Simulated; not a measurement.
# GeH3O (doublet): correlated methods under varied settings at distance Ge1–O2 = 1.786 Å, part 2 of 2

Gaussian basis; the settings change from run to run.

## (7) NEVPT2(9,5)/STO-3G

Contents of in.yaml:

```yaml
crystal:
  periodic: [false, false, false]
  atoms:
    - {symbol: Ge, position_ang: [-0.035497, -0.014309, 0.323987]}
    - {symbol: O, position_ang: [0.080354, 0.109526, -1.453845]}
    - {symbol: H, position_ang: [0.751050, -1.272631, 0.795719]}
    - {symbol: H, position_ang: [0.619052, 1.292746, 0.826036]}
    - {symbol: H, position_ang: [-0.087378, -0.727459, -1.893356]}
basis:
  gaussian: {orbitals: STO-3G}
magnetization: {spin_polarized: false, initial_magnetization: 1}
correlation: {method: sc_nevpt2, electrons: valence, active_space: {window: {electrons: 9, orbitals: 5}}}
```

Launch:

```console
dft run in.yaml --threads 1 --pin off --events-out ev --progress --plain --max-ram 2393MiB
```

Output:

```text
Functional definition: HF
  name "HF"
  cite "Fock, Z. Phys. 61, 126 (1930) doi:10.1007/BF01340294"
  parent pbe
  exchange = exact_x
  correlation = 0
291 factors; integrals over basis functions are off by at most 4.7e-5 eV
mean field evaluation 1: about -57884.9416 eV, gradient 1.9e1 eV
mean field evaluation 2: about -57884.9746 eV, gradient 1.9e1 eV
mean field evaluation 4: about -57886.4209 eV, gradient 2.0e0 eV
mean field evaluation 8: about -57886.4526 eV, gradient 2.7e-2 eV
mean field -57886.45262934 eV, -2127.2878972814 hartree, gradient 1.3e-6 eV, S^2 0.750000; 0 other end points of the search recorded, 0 dependent functions left out
reference -57886.45262934 eV, -2127.2878972814 hartree; 22, 21 occupied and 4, 5 virtual orbitals, 291 factors
state -57886.45262934 eV, -2127.2878972814 hartree
state -57886.45262934 eV, -2127.2878972814 hartree; corrected -57888.18605609 eV, -2127.3515995396 hartree
WARN: 4 active orbitals are nearly empty or full. The corrections depend on them more than the energy does, and are more stable in an active space without them
Total energy: -57888.18605609 eV, -2127.3515995396 hartree
```

Run time: 0.33 s. Hardware: 1 thread of Arm Neoverse V1, shared host.

From the report: 5 determinants; active occupations 2.00, 2.00, 2.00, 2.00, 1.00. The report marks this result as in doubt.

## (8) HF/cc-pVDZ

Edit in.yaml of step 7 so:

```diff
@@ -9,4 +9,5 @@
 basis:
-  gaussian: {orbitals: STO-3G}
-magnetization: {spin_polarized: false, initial_magnetization: 1}
-correlation: {method: sc_nevpt2, electrons: valence, active_space: {window: {electrons: 9, orbitals: 5}}}
+  gaussian: {orbitals: cc-pVDZ, fitting: {mean_field: def2-universal-jkfit}}
+magnetization: {spin_polarized: true, initial_magnetization: 1}
+hamiltonian: {xc: hf}
+output: {orbitals: {seedname: orbitals}}
```

Launched as before.

Output:

```text
Functional definition: HF
  name "HF"
  cite "Fock, Z. Phys. 61, 126 (1930) doi:10.1007/BF01340294"
  parent pbe
  exchange = exact_x
  correlation = 0
397 factors; integrals over basis functions are off by at most 3.8e-1 eV
mean field evaluation 1: about -58554.4436 eV, gradient 2.3e1 eV
mean field evaluation 2: about -58555.8223 eV, gradient 1.6e1 eV
mean field evaluation 4: about -58556.7973 eV, gradient 5.1e-1 eV
mean field -58556.80406267 eV, -2151.9228580759 hartree, gradient 1.8e-5 eV, S^2 0.754438; 0 other end points of the search recorded, 0 dependent functions left out
reference -58556.80406267 eV, -2151.9228580759 hartree; 22, 21 occupied and 34, 35 virtual orbitals, 397 factors
Total energy: -58556.80406267 eV, -2151.9228580759 hartree
```

Run time: 0.39 s. Hardware: 1 thread of Arm Neoverse V1, shared host.

From the report: ⟨S²⟩ of the determinant 0.754 (pure doublet: 0.75).

## (9) CCSD on ROHF/6-31G*

Edit in.yaml of step 8 so:

```diff
@@ -9,5 +9,4 @@
 basis:
-  gaussian: {orbitals: cc-pVDZ, fitting: {mean_field: def2-universal-jkfit}}
-magnetization: {spin_polarized: true, initial_magnetization: 1}
-hamiltonian: {xc: hf}
-output: {orbitals: {seedname: orbitals}}
+  gaussian: {orbitals: "6-31G*"}
+magnetization: {spin_polarized: false, initial_magnetization: 1}
+correlation: {method: ccsd, electrons: outside_noble_gas}
```

Launched as before.

Output:

```text
Functional definition: HF
  name "HF"
  cite "Fock, Z. Phys. 61, 126 (1930) doi:10.1007/BF01340294"
  parent pbe
  exchange = exact_x
  correlation = 0
531 factors; integrals over basis functions are off by at most 5.9e-4 eV
mean field evaluation 1: about -58547.0407 eV, gradient 3.3e1 eV
mean field evaluation 2: about -58547.0529 eV, gradient 3.3e1 eV
mean field evaluation 4: about -58549.3775 eV, gradient 2.7e0 eV
mean field evaluation 8: about -58549.4183 eV, gradient 2.7e-1 eV
mean field evaluation 16: about -58548.1540 eV, gradient 2.5e1 eV
mean field evaluation 32: about -58544.2877 eV, gradient 4.9e-2 eV
mean field -58549.41871890 eV, -2151.6514516981 hartree, gradient 1.5e-6 eV, S^2 0.750000; 0 other end points of the search recorded, 0 dependent functions left out
15 core orbitals not correlated: weight in the atoms' cores, before any rotation towards them, 0.992 or more for the frozen orbitals, at most 0.007 for the correlated occupied ones
reference -58549.41871890 eV, -2151.6514516981 hartree; 7, 6 occupied and 34, 35 virtual orbitals, 531 factors
second order -6.87776096 eV of doubles, -0.02443449 eV of singles
cycle   1  -7.13993466 eV  change   -2.4e-1 eV  update   7.8e-2
cycle   2  -7.37585409 eV  change   -2.4e-1 eV  update   2.7e-2
cycle   3  -7.45740181 eV  change   -8.2e-2 eV  update   1.8e-2
cycle   4  -7.45563269 eV  change    1.8e-3 eV  update   6.2e-3
cycle   5  -7.45514031 eV  change    4.9e-4 eV  update   3.3e-3
cycle   6  -7.45595972 eV  change   -8.2e-4 eV  update   1.3e-3
cycle   7  -7.45585144 eV  change    1.1e-4 eV  update   4.4e-4
cycle   8  -7.45596805 eV  change   -1.2e-4 eV  update   1.7e-4
cycle   9  -7.45602029 eV  change   -5.2e-5 eV  update   6.5e-5
cycle  10  -7.45598953 eV  change    3.1e-5 eV  update   2.8e-5
cycle  11  -7.45599897 eV  change   -9.4e-6 eV  update   1.3e-5
Total energy: -58556.87471787 eV, -2151.9254546065 hartree
```

It took 1.8 s on 1 thread of Arm Neoverse V1, shared host.

From the report: correlation -7.4560 eV; T1 0.021; largest double amplitude 0.03.

## (10) CCSD on UHF/6-31G

Edit in.yaml of step 9 so:

```diff
@@ -9,4 +9,5 @@
 basis:
-  gaussian: {orbitals: "6-31G*"}
-magnetization: {spin_polarized: false, initial_magnetization: 1}
+  gaussian: {orbitals: 6-31G}
+magnetization: {spin_polarized: true, initial_magnetization: 1}
+hamiltonian: {pseudopotentials: {relativity: scalar}}
 correlation: {method: ccsd, electrons: outside_noble_gas}
```

Launched as before.

Output:

```text
Functional definition: HF
  name "HF"
  cite "Fock, Z. Phys. 61, 126 (1930) doi:10.1007/BF01340294"
  parent pbe
  exchange = exact_x
  correlation = 0
427 factors; integrals over basis functions are off by at most 3.8e-4 eV
mean field evaluation 1: about -59018.8942 eV, gradient 2.3e1 eV
mean field evaluation 2: about -59018.9388 eV, gradient 2.3e1 eV
mean field evaluation 4: about -59021.1796 eV, gradient 1.6e0 eV
mean field evaluation 8: about -59021.2190 eV, gradient 2.9e-1 eV
mean field evaluation 16: about -59021.2212 eV, gradient 2.2e-6 eV
mean field evaluation 32: about -59016.1322 eV, gradient 7.4e-1 eV
mean field -59021.22121066 eV, -2168.9898734710 hartree, gradient 2.2e-6 eV, S^2 0.753017; 0 other end points of the search recorded, 0 dependent functions left out
15 core orbitals not correlated: weight in the atoms' cores, before any rotation towards them, 0.984 or more for the frozen orbitals, at most 0.013 for the correlated occupied ones
reference -59021.22121066 eV, -2168.9898734710 hartree; 7, 6 occupied and 22, 23 virtual orbitals, 427 factors
second order -4.75139976 eV of doubles, -0.00000000 eV of singles
cycle   1  -4.89270796 eV  change   -1.4e-1 eV  update   7.7e-2
cycle   2  -5.11007997 eV  change   -2.2e-1 eV  update   2.6e-2
cycle   3  -5.18893692 eV  change   -7.9e-2 eV  update   1.6e-2
cycle   4  -5.18855642 eV  change    3.8e-4 eV  update   5.1e-3
cycle   5  -5.18726832 eV  change    1.3e-3 eV  update   2.7e-3
cycle   6  -5.18756378 eV  change   -3.0e-4 eV  update   1.1e-3
cycle   7  -5.18743142 eV  change    1.3e-4 eV  update   3.5e-4
cycle   8  -5.18748055 eV  change   -4.9e-5 eV  update   1.4e-4
cycle   9  -5.18752810 eV  change   -4.8e-5 eV  update   5.7e-5
cycle  10  -5.18751048 eV  change    1.8e-5 eV  update   2.6e-5
cycle  11  -5.18752083 eV  change   -1.0e-5 eV  update   1.1e-5
Total energy: -59026.40873149 eV, -2169.1805113454 hartree
Relativity: scalar
```

Wall time 0.93 s (1 thread of Arm Neoverse V1, shared host).

From the report: ⟨S²⟩ of the determinant 0.753 (pure doublet: 0.75); correlation -5.1875 eV; T1 0.018; largest double amplitude 0.03.

## (11) The runs in one table

Where basis and cores are those of an earlier UCCSDT(Q)/cc-pVDZ run (-58565.1434 eV), and the state is the same kind, the miss against it is given. † marks a result that the program doubts.

```
                                      level         correlated  functions  energy (eV)  from UCCSDT(Q) (meV)    time
        BCCD on ROHF/6-31G (relativity set)  outside noble gas         44  -59026.3881                           3 s
CASSCF(5,5)/STO-3G (mean of several states)                            26  -57883.5219                         1.1 s
                         MP2 on UHF/cc-pVDZ            valence         56  -58564.8072                        0.81 s
                    CCSD(T) on ROHF/cc-pVDZ  outside noble gas         56  -58565.0996                  43.9   1.8 s
                           MP2 on UHF/6-31G  outside noble gas         44  -58551.9394                         1.5 s
                       NEVPT2(9,5)/STO-3G †            valence         26  -57888.1861                        0.33 s
                                 HF/cc-pVDZ                            56  -58556.8041                8339.4  0.39 s
                        CCSD on ROHF/6-31G*  outside noble gas         56  -58556.8747                         1.8 s
         CCSD on UHF/6-31G (relativity set)  outside noble gas         44  -59026.4087                        0.93 s
```

## (12) Outcome

The summary covers parts 1 to 2.

```
quantity                                     value
    runs                                         9
quickest              NEVPT2(9,5)/STO-3G †, 0.33 s
 slowest  BCCD on ROHF/6-31G (relativity set), 3 s
```

What this shows: Total energies in different bases, with other cores or another treatment of relativity can't be set against each other. BCCD on ROHF/6-31G (relativity set) took 9 times as long as NEVPT2(9,5)/STO-3G †; the jobs differ in more than the method. Hartree-Fock, CASSCF and CASCI lack dynamic correlation by design.
